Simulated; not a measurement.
# ClH2NS2W: single points with varied inputs

How do the results and run time of ClH2NS2W respond when the settings are drawn wide?

Method: the settings change from run to run; program: unnamed code, Gaussian basis.

### Step 1. The relaxed structure

The structure was relaxed beforehand with PBE0-D4 in a triple-zeta def2 set. W takes a core potential in def2 sets; no spin-orbit term is included.

7 atoms, charge 0, spin multiplicity 1.

Atoms are counted from 1 here; the program's logs count them from 0.

Bond lengths: N1–W2 1.913 Å, N1–H6 1.010 Å, N1–H7 1.010 Å, W2–S3 2.120 Å, W2–S4 2.120 Å, W2–Cl5 2.264 Å. Angles: W2–N1–H6 123.6°, W2–N1–H7 123.6°, H6–N1–H7 112.1°, N1–W2–S3 107.9°, N1–W2–S4 107.9°, N1–W2–Cl5 110.2°, S3–W2–S4 111.1°, S3–W2–Cl5 109.9°, S4–W2–Cl5 109.9°.

Geometry (Å):

```csv
atom,x (Å),y (Å),z (Å)
N1,-0.5602,0.6904,0.8522
W2,0.3132,-0.3720,-0.4778
S3,1.8439,-1.4832,0.4789
S4,-1.1363,-1.6560,-1.3400
Cl5,1.2114,0.9570,-2.0758
H6,-1.5500,0.8905,0.8455
H7,-0.1221,0.9733,1.7170
```

### Step 2. B97/def2-mTZVP

Set apart from the defaults: density fitting with def2-universal-jkfit, high accuracy.

Input file in.yaml:

```yaml
crystal:
  periodic: [false, false, false]
  atoms:
    - {symbol: N, position_ang: [-0.560190, 0.690380, 0.852245]}
    - {symbol: W, position_ang: [0.313203, -0.371994, -0.477834]}
    - {symbol: S, position_ang: [1.843876, -1.483175, 0.478878]}
    - {symbol: S, position_ang: [-1.136266, -1.656014, -1.339985]}
    - {symbol: Cl, position_ang: [1.211393, 0.956995, -2.075786]}
    - {symbol: H, position_ang: [-1.549965, 0.890503, 0.845516]}
    - {symbol: H, position_ang: [-0.122052, 0.973305, 1.716965]}
basis:
  gaussian: {orbitals: def2-mTZVP, fitting: {mean_field: def2-universal-jkfit}}
hamiltonian: {xc: {name: B97}}
accuracy: high
output: {forces: true}
```

Command:

```
dft run in.yaml --threads 4 --pin off --events-out ev --progress --plain --max-ram 10444MiB
```

Standard output, shortened:

```text
Functional definition: B97
  name "B97"
  cite "Becke, J. Chem. Phys. 107, 8554 (1997) doi:10.1063/1.475007"
[...]
      + integral(e_c_pw_opposite_spin*poly(b97_u_opposite, cos0, cos1, cos2))
724 factors; integrals over basis functions are off by at most 4.0e-1 eV
[...]
mean field -37542.96834740 eV, -1379.6786392290 hartree, gradient 2.7e-8 eV, S^2 0.000000; 0 other end points of the search recorded, 0 dependent functions left out
[...]
reference -37542.96834955 eV, -1379.6786393081 hartree; 36, 36 occupied and 91, 91 virtual orbitals, 724 factors
Total energy: -37542.96834955 eV, -1379.6786393081 hartree
Atom 0 at    -0.560190     0.690380     0.852245 Å, force    -0.046733     0.113059     0.066010 eV/Å
Atom 1 at     0.313203    -0.371994    -0.477834 Å, force    -0.118701     0.362275     0.160065 eV/Å
Atom 2 at     1.843876    -1.483175     0.478878 Å, force     0.652898    -0.461626     0.405814 eV/Å
Atom 3 at    -1.136266    -1.656014    -1.339985 Å, force    -0.617330    -0.535322    -0.369424 eV/Å
Atom 4 at     1.211393     0.956995    -2.075786 Å, force     0.269749     0.401713    -0.480137 eV/Å
Atom 5 at    -1.549965     0.890503     0.845516 Å, force    -0.196689     0.052591     0.031470 eV/Å
Atom 6 at    -0.122052     0.973305     1.716965 Å, force     0.056805     0.067310     0.186201 eV/Å
Dipole moment:    -0.342186     0.461152     0.516840 e Å
```

Wall time 7 s (4 threads of Intel Xeon 6975P-C, shared host); peak memory 0.62 GiB.

Largest force 0.897 eV/Å, dipole 3.71 D.

### Step 3. HSE06/ANO-RCC-VTZP

This run has multiplicity 3, coordinates scaled by 0.92, D3(BJ) dispersion, the search for lower states set to full.

Input file in.yaml:

```yaml
crystal:
  periodic: [false, false, false]
  atoms:
    - {symbol: N, position_ang: [-0.515374, 0.635150, 0.784066]}
    - {symbol: W, position_ang: [0.288147, -0.342235, -0.439607]}
    - {symbol: S, position_ang: [1.696366, -1.364521, 0.440568]}
    - {symbol: S, position_ang: [-1.045365, -1.523533, -1.232786]}
    - {symbol: Cl, position_ang: [1.114481, 0.880435, -1.909723]}
    - {symbol: H, position_ang: [-1.425967, 0.819263, 0.777874]}
    - {symbol: H, position_ang: [-0.112287, 0.895441, 1.579608]}
basis:
  gaussian: {orbitals: ANO-RCC-VTZP}
magnetization: {spin_polarized: true, initial_magnetization: 2}
hamiltonian: {xc: {name: HSE06}, dispersion: d3bj}
scf: {lower_state_search: full}
output: {forces: true}
```

Launched as before.

Standard output, shortened:

```text
Functional definition: HSE06
  name "HSE06"
  cite "Heyd, Scuseria & Ernzerhof, J. Chem. Phys. 118, 8207 (2003) doi:10.1063/1.1564060"
  cite "Krukau, Vydrov, Izmaylov & Scuseria, J. Chem. Phys. 125, 224106 (2006) doi:10.1063/1.2404663"
  cite "Heyd & Scuseria, J. Chem. Phys. 120, 7274 (2004) doi:10.1063/1.1668634"
  cite "Ernzerhof & Perdew, J. Chem. Phys. 109, 3313 (1998) doi:10.1063/1.476928"
  cite "Perdew, Burke & Ernzerhof, Phys. Rev. Lett. 77, 3865 (1996) doi:10.1103/PhysRevLett.77.3865"
  parent pbe
[...]
  # The whole range is PBE's own exchange, as in plane waves. The composition of these papers is wPBEh.
[...]
1951 factors; integrals over basis functions are off by at most 9.1e-4 eV
103 factors; integrals over basis functions are off by at most 3.3e-6 eV
[...]
mean field -475139.71750500 eV, -17461.0625570411 hartree, gradient 7.5e-6 eV, S^2 2.020671; 16 other end points of the search recorded, 0 dependent functions left out
[...]
reference -475139.71758187 eV, -17461.0625598657 hartree; 67, 65 occupied and 197, 199 virtual orbitals, 1951 factors
Total energy: -475139.97999993 eV, -17461.0722035517 hartree
Relativity: scalar
Atom 0 at    -0.515374     0.635150     0.784066 Å, force    -0.352121     1.058262     0.476383 eV/Å
Atom 1 at     0.288147    -0.342235    -0.439607 Å, force     0.747314     5.442841    -1.741645 eV/Å
Atom 2 at     1.696366    -1.364521     0.440568 Å, force     7.025251    -5.724728     4.496419 eV/Å
Atom 3 at    -1.045365    -1.523533    -1.232786 Å, force    -6.693484    -6.520411    -3.876494 eV/Å
Atom 4 at     1.114481     0.880435    -1.909723 Å, force     2.057357     3.103846    -3.665879 eV/Å
Atom 5 at    -1.425967     0.819263     0.777874 Å, force    -4.792539     1.122903     0.080353 eV/Å
Atom 6 at    -0.112287     0.895441     1.579608 Å, force     2.008223     1.517286     4.230863 eV/Å
Dipole moment:    -0.258731     0.315481     0.393950 e Å
```

Run time: 2.7 min. Hardware: 4 threads of Intel Xeon 6975P-C, shared host; peak memory 2.3 GiB.

Largest force 10.117 eV/Å, dipole 2.72 D, ⟨S²⟩ 2.021.

### Step 4. wB97M-V/def2-mTZVPP

Options: atoms shaken by 0.15 Å, high accuracy, the search for lower states set to light.

Input file in.yaml:

```yaml
crystal:
  periodic: [false, false, false]
  atoms:
    - {symbol: N, position_ang: [-0.421462, 0.669427, 0.686886]}
    - {symbol: W, position_ang: [0.054949, -0.583482, -0.104226]}
    - {symbol: S, position_ang: [1.722800, -1.262688, 0.457647]}
    - {symbol: S, position_ang: [-0.902222, -1.733271, -1.591156]}
    - {symbol: Cl, position_ang: [1.155175, 0.838115, -2.209973]}
    - {symbol: H, position_ang: [-1.448086, 0.843479, 0.699653]}
    - {symbol: H, position_ang: [-0.427792, 1.192425, 1.846847]}
basis:
  gaussian: {orbitals: def2-mTZVPP}
hamiltonian: {xc: {name: wB97M-V}}
accuracy: high
scf: {lower_state_search: light}
```

Launched as before.

Standard output, shortened:

```text
Functional definition: wB97M-V
  name "wB97M-V"
  cite "Mardirossian & Head-Gordon, J. Chem. Phys. 144, 214110 (2016) doi:10.1063/1.4952647"
  cite "Becke, J. Chem. Phys. 107, 8554 (1997) doi:10.1063/1.475007"
  cite "Vydrov & Van Voorhis, J. Chem. Phys. 133, 244103 (2010) doi:10.1063/1.3521275"
  # Of w^i u^j: cxij and so on, Table III.
[...]
  gx(w, u) = 1 - cx + cx01*u + cx10*w
  gss(w, u) = css00 + css04*u^4 + css10*w + css20*w^2 + css43*w^4*u^3
  gos(w, u) = cos00 + cos10*w + (cos20 + cos21*u)*w^2 + (cos60 + cos61*u)*w^6
[...]
      + integral(e_c_pw_mod_opposite_spin*gos(b97_w_opposite, b97_u_opposite)) + vv10(b, c)
2888 factors; integrals over basis functions are off by at most 6.7e-9 eV
526 factors; integrals over basis functions are off by at most 2.5e-9 eV
[...]
mean field -37534.53035168 eV, -1379.3685486059 hartree, gradient 6.9e-8 eV, S^2 0.000000; 0 other end points of the search recorded, 0 dependent functions left out
reference -37534.53035626 eV, -1379.3685487739 hartree; 36, 36 occupied and 115, 115 virtual orbitals, 2888 factors
Total energy: -37534.53035626 eV, -1379.3685487739 hartree
```

Wall time 30 s (4 threads of Intel Xeon 6975P-C, shared host); peak memory 1.4 GiB.

### Step 5. r2SCAN/def2-mTZVPP

Set apart from the defaults: atoms shaken by 0.03 Å, a grid of angular degree 47, rVV10 dispersion.

Input file in.yaml:

```yaml
crystal:
  periodic: [false, false, false]
  atoms:
    - {symbol: N, position_ang: [-0.544917, 0.682727, 0.859807]}
    - {symbol: W, position_ang: [0.309092, -0.378561, -0.489771]}
    - {symbol: S, position_ang: [1.889993, -1.512402, 0.382876]}
    - {symbol: S, position_ang: [-1.119331, -1.640207, -1.336733]}
    - {symbol: Cl, position_ang: [1.241815, 0.908768, -2.018601]}
    - {symbol: H, position_ang: [-1.548141, 0.923933, 0.868139]}
    - {symbol: H, position_ang: [-0.101704, 0.943513, 1.746686]}
basis:
  gaussian: {orbitals: def2-mTZVPP, final_grid: {core_spheres: 20, valence_spheres: 16, degree: 47}}
hamiltonian: {xc: {name: r2SCAN}, dispersion: rvv10}
output: {forces: true}
```

Same command.

Standard output, shortened:

```text
Functional definition: r2SCAN+rVV10
  name "r2SCAN+rVV10"
  cite "Furness, Kaplan, Ning, Perdew & Sun, J. Phys. Chem. Lett. 11, 8208 (2020) doi:10.1021/acs.jpclett.0c02405"
  cite "Furness, Kaplan, Ning, Perdew & Sun, J. Phys. Chem. Lett. 11, 9248 (2020) doi:10.1021/acs.jpclett.0c03077"
  cite "Vydrov & Van Voorhis, J. Chem. Phys. 133, 244103 (2010) doi:10.1063/1.3521275"
  cite "Sabatini, Gorni & de Gironcoli, Phys. Rev. B 87, 041108(R) (2013) doi:10.1103/PhysRevB.87.041108"
  cite "Ning et al., Phys. Rev. B 106, 075422 (2022) doi:10.1103/PhysRevB.106.075422"
  parent "r2scan"
[...]
1370 factors; their error is unknown
[...]
mean field -37543.26588716 eV, -1379.6895736134 hartree, gradient 2.5e-5 eV, S^2 0.000000; 0 other end points of the search recorded, 0 dependent functions left out
[...]
reference -37543.26589695 eV, -1379.6895739733 hartree; 36, 36 occupied and 115, 115 virtual orbitals, 1370 factors
Total energy: -37543.26589695 eV, -1379.6895739733 hartree
Atom 0 at    -0.544917     0.682727     0.859807 Å, force    -0.693985     0.553352     0.776855 eV/Å
Atom 1 at     0.309092    -0.378561    -0.489771 Å, force     0.732092     0.238290     1.483367 eV/Å
Atom 2 at     1.889993    -1.512402     0.382876 Å, force     0.255418    -0.279533     0.359062 eV/Å
Atom 3 at    -1.119331    -1.640207    -1.336733 Å, force    -1.424196    -1.162914    -0.885554 eV/Å
Atom 4 at     1.241815     0.908768    -2.018601 Å, force     0.549797     1.030634    -1.229427 eV/Å
Atom 5 at    -1.548141     0.923933     0.868139 Å, force     0.770663    -0.253982    -0.030723 eV/Å
Atom 6 at    -0.101704     0.943513     1.746686 Å, force    -0.189788    -0.125847    -0.473580 eV/Å
Dipole moment:    -0.341512     0.505138     0.442102 e Å
```

It took 3.2 s on 4 threads of Intel Xeon 6975P-C, shared host; peak memory 0.3 GiB.

Largest force 2.041 eV/Å, dipole 3.62 D.

### Step 6. PBE0-DH/def2-TZVPD

Input file in.yaml:

```yaml
crystal:
  periodic: [false, false, false]
  atoms:
    - {symbol: N, position_ang: [-0.560190, 0.690380, 0.852245]}
    - {symbol: W, position_ang: [0.313203, -0.371994, -0.477834]}
    - {symbol: S, position_ang: [1.843876, -1.483175, 0.478878]}
    - {symbol: S, position_ang: [-1.136266, -1.656014, -1.339985]}
    - {symbol: Cl, position_ang: [1.211393, 0.956995, -2.075786]}
    - {symbol: H, position_ang: [-1.549965, 0.890503, 0.845516]}
    - {symbol: H, position_ang: [-0.122052, 0.973305, 1.716965]}
basis:
  gaussian: {orbitals: def2-TZVPD}
hamiltonian: {xc: {name: PBE0-DH}}
```

Launched as before.

Standard output, shortened:

```text
Functional definition: PBE0-DH
  name "PBE0-DH"
  cite "Brémond & Adamo, J. Chem. Phys. 135, 024106 (2011) doi:10.1063/1.3604569"
  cite "Perdew, Burke & Ernzerhof, Phys. Rev. Lett. 77, 3865 (1996) doi:10.1103/PhysRevLett.77.3865"
[...]
1591 factors; integrals over basis functions are off by at most 1.1e-3 eV
[...]
mean field -37527.20574018 eV, -1379.0993740980 hartree, gradient 8.5e-6 eV, S^2 0.000000; 0 other end points of the search recorded, 0 dependent functions left out
16 core orbitals not correlated: weight in the atoms' cores, before any rotation towards them, 1.000 or more for the frozen orbitals, at most 0.000 for the correlated occupied ones
reference -37527.20578080 eV, -1379.0993755909 hartree; 20, 20 occupied and 200, 200 virtual orbitals, 1591 factors
second order -41.69376180 eV of doubles, -0.00000000 eV of singles
Total energy: -37532.41750103 eV, -1379.2909027765 hartree
```

It took 5 s on 4 threads of Intel Xeon 6975P-C, shared host; peak memory 0.75 GiB.

### Step 7. PBE0/def2-mTZVPP

This run has coordinates scaled by 1.25, D3(BJ) dispersion, the search for lower states set to full.

Input file in.yaml:

```yaml
crystal:
  periodic: [false, false, false]
  atoms:
    - {symbol: N, position_ang: [-0.700237, 0.862976, 1.065307]}
    - {symbol: W, position_ang: [0.391503, -0.464993, -0.597292]}
    - {symbol: S, position_ang: [2.304845, -1.853968, 0.598598]}
    - {symbol: S, position_ang: [-1.420332, -2.070018, -1.674982]}
    - {symbol: Cl, position_ang: [1.514241, 1.196243, -2.594732]}
    - {symbol: H, position_ang: [-1.937456, 1.113129, 1.056895]}
    - {symbol: H, position_ang: [-0.152564, 1.216631, 2.146206]}
basis:
  gaussian: {orbitals: def2-mTZVPP}
hamiltonian: {xc: {name: PBE0}, dispersion: d3bj}
scf: {lower_state_search: full}
```

Same command.

Standard output, shortened:

```text
Functional definition: PBE0
  name "PBE0"
  cite "Adamo & Barone, J. Chem. Phys. 110, 6158 (1999) doi:10.1063/1.478522"
  cite "Perdew, Burke & Ernzerhof, Phys. Rev. Lett. 77, 3865 (1996) doi:10.1103/PhysRevLett.77.3865"
  parent pbe
[...]
1442 factors; their error is unknown
[...]
mean field -37524.49868393 eV, -1378.9998916157 hartree, gradient 2.5e-5 eV, S^2 0.000000; 3 other end points of the search recorded, 0 dependent functions left out
reference -37524.49871330 eV, -1378.9998926950 hartree; 36, 36 occupied and 115, 115 virtual orbitals, 1442 factors
Total energy: -37524.70863316 eV, -1379.0076071075 hartree
```

Wall time 6 s (4 threads of Intel Xeon 6975P-C, shared host); peak memory 0.5 GiB.

### Step 8. wB97M-V/def2-SVPD

Set apart from the defaults: charge -1, multiplicity 2, relativity set to none.

Input file in.yaml:

```yaml
crystal:
  periodic: [false, false, false]
  atoms:
    - {symbol: N, position_ang: [-0.560190, 0.690380, 0.852245]}
    - {symbol: W, position_ang: [0.313203, -0.371994, -0.477834]}
    - {symbol: S, position_ang: [1.843876, -1.483175, 0.478878]}
    - {symbol: S, position_ang: [-1.136266, -1.656014, -1.339985]}
    - {symbol: Cl, position_ang: [1.211393, 0.956995, -2.075786]}
    - {symbol: H, position_ang: [-1.549965, 0.890503, 0.845516]}
    - {symbol: H, position_ang: [-0.122052, 0.973305, 1.716965]}
basis:
  gaussian: {orbitals: def2-SVPD}
total_charge: -1
magnetization: {spin_polarized: true, initial_magnetization: 1}
hamiltonian: {xc: {name: wB97M-V}, pseudopotentials: {relativity: none}}
output: {forces: true}
```

Same command.

Standard output, shortened:

```text
Functional definition: wB97M-V
  name "wB97M-V"
  cite "Mardirossian & Head-Gordon, J. Chem. Phys. 144, 214110 (2016) doi:10.1063/1.4952647"
  cite "Becke, J. Chem. Phys. 107, 8554 (1997) doi:10.1063/1.475007"
  cite "Vydrov & Van Voorhis, J. Chem. Phys. 133, 244103 (2010) doi:10.1063/1.3521275"
  # Of w^i u^j: cxij and so on, Table III.
[...]
  gx(w, u) = 1 - cx + cx01*u + cx10*w
  gss(w, u) = css00 + css04*u^4 + css10*w + css20*w^2 + css43*w^4*u^3
  gos(w, u) = cos00 + cos10*w + (cos20 + cos21*u)*w^2 + (cos60 + cos61*u)*w^6
[...]
      + integral(e_c_pw_mod_opposite_spin*gos(b97_w_opposite, b97_u_opposite)) + vv10(b, c)
1407 factors; integrals over basis functions are off by at most 1.1e-3 eV
462 factors; integrals over basis functions are off by at most 2.5e-5 eV
[...]
mean field -37532.15601806 eV, -1379.2812934546 hartree, gradient 1.2e-6 eV, S^2 0.755882; 6 other end points of the search recorded, 0 dependent functions left out
[...]
reference -37532.15607291 eV, -1379.2812954702 hartree; 37, 36 occupied and 115, 116 virtual orbitals, 1407 factors
Total energy: -37532.15607291 eV, -1379.2812954702 hartree
Atom 0 at    -0.560190     0.690380     0.852245 Å, force    -0.273109     0.371061     0.412400 eV/Å
Atom 1 at     0.313203    -0.371994    -0.477834 Å, force    -0.157765     1.348118     0.130408 eV/Å
Atom 2 at     1.843876    -1.483175     0.478878 Å, force     1.605778    -1.345390     1.110017 eV/Å
Atom 3 at    -1.136266    -1.656014    -1.339985 Å, force    -1.599844    -1.531342    -0.846461 eV/Å
Atom 4 at     1.211393     0.956995    -2.075786 Å, force     0.604690     0.997894    -1.085595 eV/Å
Atom 5 at    -1.549965     0.890503     0.845516 Å, force    -0.237281     0.071273     0.049642 eV/Å
Atom 6 at    -0.122052     0.973305     1.716965 Å, force     0.057530     0.088387     0.229588 eV/Å
Dipole moment:    -0.283346     0.856717     0.382845 e Å
```

Run time: 29 s. Hardware: 4 threads of Intel Xeon 6975P-C, shared host; peak memory 1.1 GiB.

Largest force 2.371 eV/Å, ⟨S²⟩ 0.756.

### Step 9. B3LYP/x2c-TZVPPall

Set apart from the defaults: the search for lower states set to off.

in.yaml: that of step 8 with these lines changed.

```diff
@@ -11,6 +11,4 @@
 basis:
-  gaussian: {orbitals: def2-SVPD}
-total_charge: -1
-magnetization: {spin_polarized: true, initial_magnetization: 1}
-hamiltonian: {xc: {name: wB97M-V}, pseudopotentials: {relativity: none}}
-output: {forces: true}
+  gaussian: {orbitals: x2c-TZVPPall}
+hamiltonian: {xc: {name: B3LYP}}
+scf: {lower_state_search: off}
```

Same command.

Standard output, shortened:

```text
Functional definition: B3LYP
  name "B3LYP"
  cite "Stephens, Devlin, Chabalowski & Frisch, J. Phys. Chem. 98, 11623 (1994) doi:10.1021/j100096a001"
  cite "Becke, Phys. Rev. A 38, 3098 (1988) doi:10.1103/PhysRevA.38.3098"
  cite "Lee, Yang & Parr, Phys. Rev. B 37, 785 (1988) doi:10.1103/PhysRevB.37.785"
  cite "Vosko, Wilk & Nusair, Can. J. Phys. 58, 1200 (1980) doi:10.1139/p80-159"
[...]
2127 factors; their error is unknown
[...]
mean field -475176.67178770 eV, -17462.4206018818 hartree, gradient 3.6e-6 eV, S^2 0.000000; 0 other end points of the search recorded, 0 dependent functions left out
reference -475176.67207974 eV, -17462.4206126139 hartree; 66, 66 occupied and 216, 216 virtual orbitals, 2127 factors
Total energy: -475176.67207974 eV, -17462.4206126139 hartree
Relativity: scalar
Checks for a lower state left out: stability, starts, cluster_reference, orbital_swaps, neighbouring_geometries, increment
```

Wall time 4.5 s (4 threads of Intel Xeon 6975P-C, shared host); peak memory 1.3 GiB.

### Step 10. wB97X-V/def2-TZVP

Set apart from the defaults: coordinates scaled by 1.12.

Input file in.yaml:

```yaml
crystal:
  periodic: [false, false, false]
  atoms:
    - {symbol: N, position_ang: [-0.627412, 0.773226, 0.954515]}
    - {symbol: W, position_ang: [0.350787, -0.416634, -0.535174]}
    - {symbol: S, position_ang: [2.065141, -1.661156, 0.536344]}
    - {symbol: S, position_ang: [-1.272618, -1.854736, -1.500784]}
    - {symbol: Cl, position_ang: [1.356760, 1.071834, -2.324880]}
    - {symbol: H, position_ang: [-1.735960, 0.997364, 0.946977]}
    - {symbol: H, position_ang: [-0.136698, 1.090102, 1.923001]}
basis:
  gaussian: {orbitals: def2-TZVP}
hamiltonian: {xc: {name: wB97X-V}}
```

Launched as before.

Standard output, shortened:

```text
Functional definition: wB97X-V
  name "wB97X-V"
  cite "Mardirossian & Head-Gordon, Phys. Chem. Chem. Phys. 16, 9904 (2014) doi:10.1039/C3CP54374A"
  cite "Becke, J. Chem. Phys. 107, 8554 (1997) doi:10.1063/1.475007"
  cite "Vydrov & Van Voorhis, J. Chem. Phys. 133, 244103 (2010) doi:10.1063/1.3521275"
[...]
      + integral(e_c_pw_opposite_spin*poly(b97_u_opposite, cos0, cos1)) + vv10(b, c)
1428 factors; their error is unknown
275 factors; integrals over basis functions are off by at most 3.9e-5 eV
[...]
mean field -37538.37105920 eV, -1379.5096920038 hartree, gradient 2.2e-5 eV, S^2 0.000000; 0 other end points of the search recorded, 0 dependent functions left out
reference -37538.37105724 eV, -1379.5096919318 hartree; 36, 36 occupied and 158, 158 virtual orbitals, 1428 factors
Total energy: -37538.37105724 eV, -1379.5096919318 hartree
```

Run time: 4.9 s. Hardware: 4 threads of Intel Xeon 6975P-C, shared host; peak memory 0.64 GiB.

### Step 11. All runs side by side

```csv
level,charge,multiplicity,geometry,functions,energy (eV),time
B97/def2-mTZVP,0,1,relaxed,127,-37542.968,7 s
HSE06/ANO-RCC-VTZP,0,3,scaled,264,-475139.980,2.7 min
wB97M-V/def2-mTZVPP,0,1,shaken,151,-37534.530,30 s
r2SCAN/def2-mTZVPP,0,1,shaken,151,-37543.266,3.2 s
PBE0-DH/def2-TZVPD,0,1,relaxed,236,-37532.418,5 s
PBE0/def2-mTZVPP,0,1,scaled,151,-37524.709,6 s
wB97M-V/def2-SVPD,-1,2,relaxed,152,-37532.156,29 s
B3LYP/x2c-TZVPPall,0,1,relaxed,282,-475176.672,4.5 s
wB97X-V/def2-TZVP,0,1,scaled,194,-37538.371,4.9 s
```

### Step 12. Results

| quantity | value |
| --- | --- |
| runs | 9 |
| quickest | r2SCAN/def2-mTZVPP, 3.2 s |
| slowest | HSE06/ANO-RCC-VTZP, 2.7 min |
| spread of total energies, same state and geometry | 437644.3 eV |

In words: Run time spans a factor of 51, from r2SCAN/def2-mTZVPP to HSE06/ANO-RCC-VTZP. The jobs differ in tasks and options as well as level. The totals spread over 437644 eV; they can't be compared across methods or bases. Some of these runs are scalar-relativistic and others not, which shifts the totals of all-electron atoms past neon by several eV an atom and more; core potentials, where a basis has them, take the core out of the total altogether. At the PBE0-D4/def2-TZVP geometry and in the same state, the sound runs without point charges leave forces up to 0.90 eV/Å (B97/def2-mTZVP), against 2.0 eV/Å where the atoms were moved.
